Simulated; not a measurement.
# SiGeH (doublet): wave-function methods side by side at distance Si1–Ge2 = 4.080 Å, cc-pVTZ, part 2 of 2

Gaussian basis; cc-pVTZ, core rule «outside noble gas», up to 19 orbitals frozen.

## 7. CASSCF and MRCISD+Q, 3 electrons in 3 orbitals

in.yaml reads:

```yaml
crystal:
  periodic: [false, false, false]
  atoms:
    - {symbol: Si, position_ang: [0.000000, 0.000000, 0.861530]}
    - {symbol: Ge, position_ang: [0.000000, 0.000000, -3.218470]}
    - {symbol: H, position_ang: [0.000000, 0.000000, 2.356940]}
basis:
  gaussian: {orbitals: cc-pVTZ}
magnetization: {spin_polarized: false, initial_magnetization: 1}
correlation: {method: fic_mrcisd_q, electrons: outside_noble_gas, active_space: {window: {electrons: 3, orbitals: 3}}}
```

On the command line:

```bash
dft run in.yaml --threads 2 --pin off --events-out ev --progress --plain --max-ram 24576MiB --backend cuda --devices 0, --max-vram 18GiB
```

What it wrote, cut to the lines that bear on the results:

```text
Functional definition: HF
  name "HF"
  cite "Fock, Z. Phys. 61, 126 (1930) doi:10.1007/BF01340294"
  parent pbe
[...]
563 factors; integrals over basis functions are off by at most 9.4e-4 eV
[...]
mean field -64347.81033324 eV, -2364.7384132343 hartree, gradient 1.2e-6 eV, S^2 0.750000; 18 other end points of the search recorded, 0 dependent functions left out
reference -64347.81033324 eV, -2364.7384132343 hartree; 24, 23 occupied and 67, 68 virtual orbitals, 563 factors
state -64349.29881717 eV, -2364.7931140098 hartree
contracted CI cycle   1: correlation 0.00000000 eV, 0.0000000000 hartree, residual 1.52e1 eV
contracted CI cycle   2: correlation -4.35814072 eV, -0.1601587174 hartree, residual 2.35e0 eV
contracted CI cycle   3: correlation -4.47303075 eV, -0.1643808480 hartree, residual 5.86e-1 eV
[...]
contracted CI cycle   7: correlation -4.41711959 eV, -0.1623261508 hartree, residual 5.27e-2 eV
contracted CI cycle   8: correlation -4.41718468 eV, -0.1623285430 hartree, residual 2.10e-2 eV
contracted CI cycle   9: correlation -4.41719476 eV, -0.1623289135 hartree, residual 8.77e-3 eV
contracted CI cycle  10: correlation -4.41719663 eV, -0.1623289821 hartree, residual 3.63e-3 eV
contracted CI cycle  11: correlation -4.41719709 eV, -0.1623289991 hartree, residual 2.10e-3 eV
contracted CI cycle  12: correlation -4.41719727 eV, -0.1623290056 hartree, residual 1.39e-3 eV
contracted CI cycle  13: correlation -4.41719733 eV, -0.1623290079 hartree, residual 7.49e-4 eV
contracted CI cycle  14: correlation -4.41719735 eV, -0.1623290085 hartree, residual 2.94e-4 eV
state -64348.29233529 eV, -2364.7561264830 hartree; corrected -64353.31879807 eV, -2364.9408455828 hartree
state -64349.29881717 eV, -2364.7931140098 hartree; corrected -64354.33636616 eV, -2364.9782405206 hartree
[...]
Total energy: -64354.33636616 eV, -2364.9782405206 hartree
```

Run time: 20 s. Hardware: 1 × H100 (card shared with other runs) with 2 threads of AMD EPYC 7R13, shared host; peak host memory 0.79 GiB.

From the report: 9 determinants; active occupations 1.10, 1.00, 0.90.

## 8. CASSCF and NEVPT2, 3 electrons in 3 orbitals

in.yaml, as its differences from that of step 7:

```diff
@@ -9,2 +9,2 @@
 magnetization: {spin_polarized: false, initial_magnetization: 1}
-correlation: {method: fic_mrcisd_q, electrons: outside_noble_gas, active_space: {window: {electrons: 3, orbitals: 3}}}
+correlation: {method: sc_nevpt2, electrons: outside_noble_gas, active_space: {window: {electrons: 3, orbitals: 3}}}
```

Launched as before.

What it wrote, cut to the lines that bear on the results:

```text
Functional definition: HF
  name "HF"
  cite "Fock, Z. Phys. 61, 126 (1930) doi:10.1007/BF01340294"
  parent pbe
[...]
563 factors; integrals over basis functions are off by at most 9.4e-4 eV
[...]
mean field -64347.81033324 eV, -2364.7384132343 hartree, gradient 1.2e-6 eV, S^2 0.750000; 18 other end points of the search recorded, 0 dependent functions left out
reference -64347.81033324 eV, -2364.7384132343 hartree; 24, 23 occupied and 67, 68 virtual orbitals, 563 factors
state -64349.29881717 eV, -2364.7931140098 hartree
state -64349.29881717 eV, -2364.7931140098 hartree; corrected -64353.21061738 eV, -2364.9368700160 hartree
state -64348.23917097 eV, -2364.7541727301 hartree
state -64348.23917097 eV, -2364.7541727301 hartree; corrected -64351.96282975 eV, -2364.8910146662 hartree
state -64349.29881717 eV, -2364.7931140098 hartree; corrected -64353.21061738 eV, -2364.9368700160 hartree
state -64348.29233529 eV, -2364.7561264830 hartree
state -64348.29233529 eV, -2364.7561264830 hartree; corrected -64351.97014577 eV, -2364.8912835250 hartree
state -64349.29881717 eV, -2364.7931140098 hartree; corrected -64353.21061738 eV, -2364.9368700160 hartree
[...]
Total energy: -64353.21061738 eV, -2364.9368700160 hartree
```

Run time: 17 s. Hardware: 1 × H100 (card shared with other runs) with 2 threads of AMD EPYC 7R13, shared host; peak host memory 0.78 GiB.

From the report: 9 determinants; active occupations 1.10, 1.00, 0.90.

## 9. CASSCF and MRCISD+Q, 9 electrons in 9 orbitals

in.yaml, as its differences from that of step 8:

```diff
@@ -9,2 +9,2 @@
 magnetization: {spin_polarized: false, initial_magnetization: 1}
-correlation: {method: sc_nevpt2, electrons: outside_noble_gas, active_space: {window: {electrons: 3, orbitals: 3}}}
+correlation: {method: fic_mrcisd_q, electrons: outside_noble_gas, active_space: {window: {electrons: 9, orbitals: 9}, shells: [{species: Ge, l: s, shell: 4}, {species: Ge, l: p, shell: 4}, {species: H, l: s, shell: 1}, {species: Si, l: s, shell: 3}, {species: Si, l: p, shell: 3}]}}
```

Launched as before.

What it wrote, cut to the lines that bear on the results:

```text
Functional definition: HF
  name "HF"
  cite "Fock, Z. Phys. 61, 126 (1930) doi:10.1007/BF01340294"
  parent pbe
[...]
975 factors; integrals over basis functions are off by at most 2.2e-7 eV
[...]
mean field -64347.81035982 eV, -2364.7384142108 hartree, gradient 9.0e-6 eV, S^2 0.750000; 18 other end points of the search recorded, 0 dependent functions left out
reference -64347.81035982 eV, -2364.7384142108 hartree; 24, 23 occupied and 67, 68 virtual orbitals, 975 factors
state -64350.54984498 eV, -2364.8390884338 hartree
contracted CI cycle   1: correlation 0.00000000 eV, 0.0000000000 hartree, residual 1.34e1 eV
contracted CI cycle   2: correlation -3.30295893 eV, -0.1213815018 hartree, residual 2.84e0 eV
contracted CI cycle   3: correlation -3.45101169 eV, -0.1268223404 hartree, residual 7.27e-1 eV
contracted CI cycle   4: correlation -3.45908551 eV, -0.1271190478 hartree, residual 2.13e-1 eV
contracted CI cycle   5: correlation -3.45972088 eV, -0.1271423972 hartree, residual 6.00e-2 eV
contracted CI cycle   6: correlation -3.45977432 eV, -0.1271443612 hartree, residual 1.66e-2 eV
contracted CI cycle   7: correlation -3.45977846 eV, -0.1271445133 hartree, residual 4.66e-3 eV
contracted CI cycle   8: correlation -3.45977879 eV, -0.1271445255 hartree, residual 1.37e-3 eV
state -64350.54984498 eV, -2364.8390884338 hartree; corrected -64354.32588795 eV, -2364.9778554534 hartree
Total energy: -64354.32588795 eV, -2364.9778554534 hartree
Checks for a lower state left out: starts, orbital_swaps
```

Wall time 19 s (1 × H100 (card shared with other runs) with 2 threads of AMD EPYC 7R13, shared host); peak host memory 0.85 GiB.

From the report: 3,960 determinants; active occupations 1.98, 1.97, 1.93, 1.11, 1.00, 0.89, 0.07, 0.03, 0.02.

## 10. CASSCF and NEVPT2, 9 electrons in 9 orbitals

in.yaml reads:

```yaml
crystal:
  periodic: [false, false, false]
  atoms:
    - {symbol: Si, position_ang: [0.000000, 0.000000, 0.861530]}
    - {symbol: Ge, position_ang: [0.000000, 0.000000, -3.218470]}
    - {symbol: H, position_ang: [0.000000, 0.000000, 2.356940]}
basis:
  gaussian: {orbitals: cc-pVTZ}
magnetization: {spin_polarized: false, initial_magnetization: 1}
correlation: {method: sc_nevpt2, electrons: outside_noble_gas, active_space: {window: {electrons: 9, orbitals: 9}, shells: [{species: Ge, l: s, shell: 4}, {species: Ge, l: p, shell: 4}, {species: H, l: s, shell: 1}, {species: Si, l: s, shell: 3}, {species: Si, l: p, shell: 3}]}}
```

On the command line:

```bash
dft run in.yaml --threads 1 --pin off --events-out ev --progress --plain --max-ram 4096MiB --backend cpu
```

What it wrote, cut to the lines that bear on the results:

```text
Functional definition: HF
  name "HF"
  cite "Fock, Z. Phys. 61, 126 (1930) doi:10.1007/BF01340294"
  parent pbe
[...]
975 factors; integrals over basis functions are off by at most 2.2e-7 eV
[...]
mean field -64347.81035982 eV, -2364.7384142108 hartree, gradient 9.0e-6 eV, S^2 0.750000; 18 other end points of the search recorded, 0 dependent functions left out
reference -64347.81035982 eV, -2364.7384142108 hartree; 24, 23 occupied and 67, 68 virtual orbitals, 975 factors
state -64350.54984498 eV, -2364.8390884338 hartree
state -64350.54984498 eV, -2364.8390884338 hartree; corrected -64353.32936254 eV, -2364.9412338201 hartree
Total energy: -64353.32936254 eV, -2364.9412338201 hartree
Checks for a lower state left out: starts, orbital_swaps
```

Run time: 32 s. Hardware: 1 thread of AMD EPYC 7R13, shared host; peak memory 0.29 GiB.

From the report: 3,960 determinants; active occupations 1.98, 1.97, 1.93, 1.11, 1.00, 0.89, 0.07, 0.03, 0.02.

## 11. How many determinants matter

Natural occupations of the CASSCF valence state about the gap (report; correlated orbitals 1 to 9): 1.980, 1.966, 1.928, 1.109, 1.000, 0.892, 0.066, 0.035, 0.025. The count of effectively unpaired electrons, Σ n²(2 − n)², is 3.00; a single determinant of this spin has 1.

## 12. All levels against the top one

No level here is safe as a reference; UCCSDT(Q) serves as a yardstick only. Rows without a time are mean-field rows or come out of runs for another level: lower rungs of the coupled-cluster runs, CASSCF and MRCISD of the multireference runs, or the Hartree-Fock search. The times of RCCSD(T), UCCSD(T) include forces.

Differences are taken before rounding.

```
          method  energy from the lowest ROHF (meV)  from UCCSDT(Q) (meV)        time
             UHF                           -1726.0               +4824.4            
            RMP2                           -4570.8               +1979.6            
            UMP2                           -5326.2               +1224.1            
           RCCSD                           -6328.4                +222.0            
           UCCSD                           -6369.1                +181.3            
        RCCSD(T)                           -6615.4                 -65.1     2.6 min
        UCCSD(T)                           -6508.9                 +41.5     2.9 min
         BCCD(T)                           -6497.1                 +53.3     2.3 min
          UCCSDT                           -6546.0                  +4.4            
       UCCSDT(Q)                           -6550.4                     0  51 s (GPU)
     CASSCF pair                           -1488.5               +5061.9            
     NEVPT2 pair                           -5400.3               +1150.1  17 s (GPU)
     MRCISD pair                           -5970.6                +579.8            
   MRCISD+Q pair                           -6526.0                 +24.3  20 s (GPU)
  CASSCF valence                           -2739.5               +3810.9            
  NEVPT2 valence                           -5519.0               +1031.3        32 s
  MRCISD valence                           -6199.3                +351.1            
MRCISD+Q valence                           -6515.6                 +34.8  19 s (GPU)
```

Some runs used a GPU and others CPU threads alone; cost is compared among the CPU runs only.

Among the levels timed on like hardware, those that no quicker one beats, quickest first: NEVPT2 valence (32 s, +1031.3 meV); BCCD(T) (2.3 min, +53.3 meV); UCCSD(T) (2.9 min, +41.5 meV).

Left out of the table: ROHF (another determinant or state than the rows shown).

The program flags RCCSD(T), BCCD(T) as in doubt (see the logs), so those rows may rest on another solution.

## 13. Outcome

What follows sums up all 2 parts.

| quantity | value |
| --- | --- |
| UCCSDT(Q) from the ROHF energy | -6.5504 eV |
| RMP2 from UCCSDT(Q) | +1979.6 meV |
| UMP2 from UCCSDT(Q) | +1224.1 meV |
| RCCSD from UCCSDT(Q) | +222.0 meV |
| RCCSD(T) from UCCSDT(Q) | -65.1 meV |
| UCCSD(T) from UCCSDT(Q) | +41.5 meV |
| NEVPT2 pair from UCCSDT(Q) | +1150.1 meV |
| MRCISD+Q pair from UCCSDT(Q) | +24.3 meV |
| NEVPT2 valence from UCCSDT(Q) | +1031.3 meV |
| T1 diagnostic | 0.303 |
| effectively unpaired electrons | 3.00 |

**Reading.** RCCSD(T) lands -65.1 meV from the yardstick (1.0 % of the correlation energy). CCSD(T) misses by -65.1 meV on the restricted determinant and by +41.5 meV on the unrestricted one; the two need not hold the same state or core. With 3.0 effectively unpaired electrons against 1 the state is strongly multireference. Coupled cluster took another determinant than the lowest Hartree-Fock one. Warnings: spin contamination; coupled cluster took another determinant than the lowest; large T1 diagnostic.
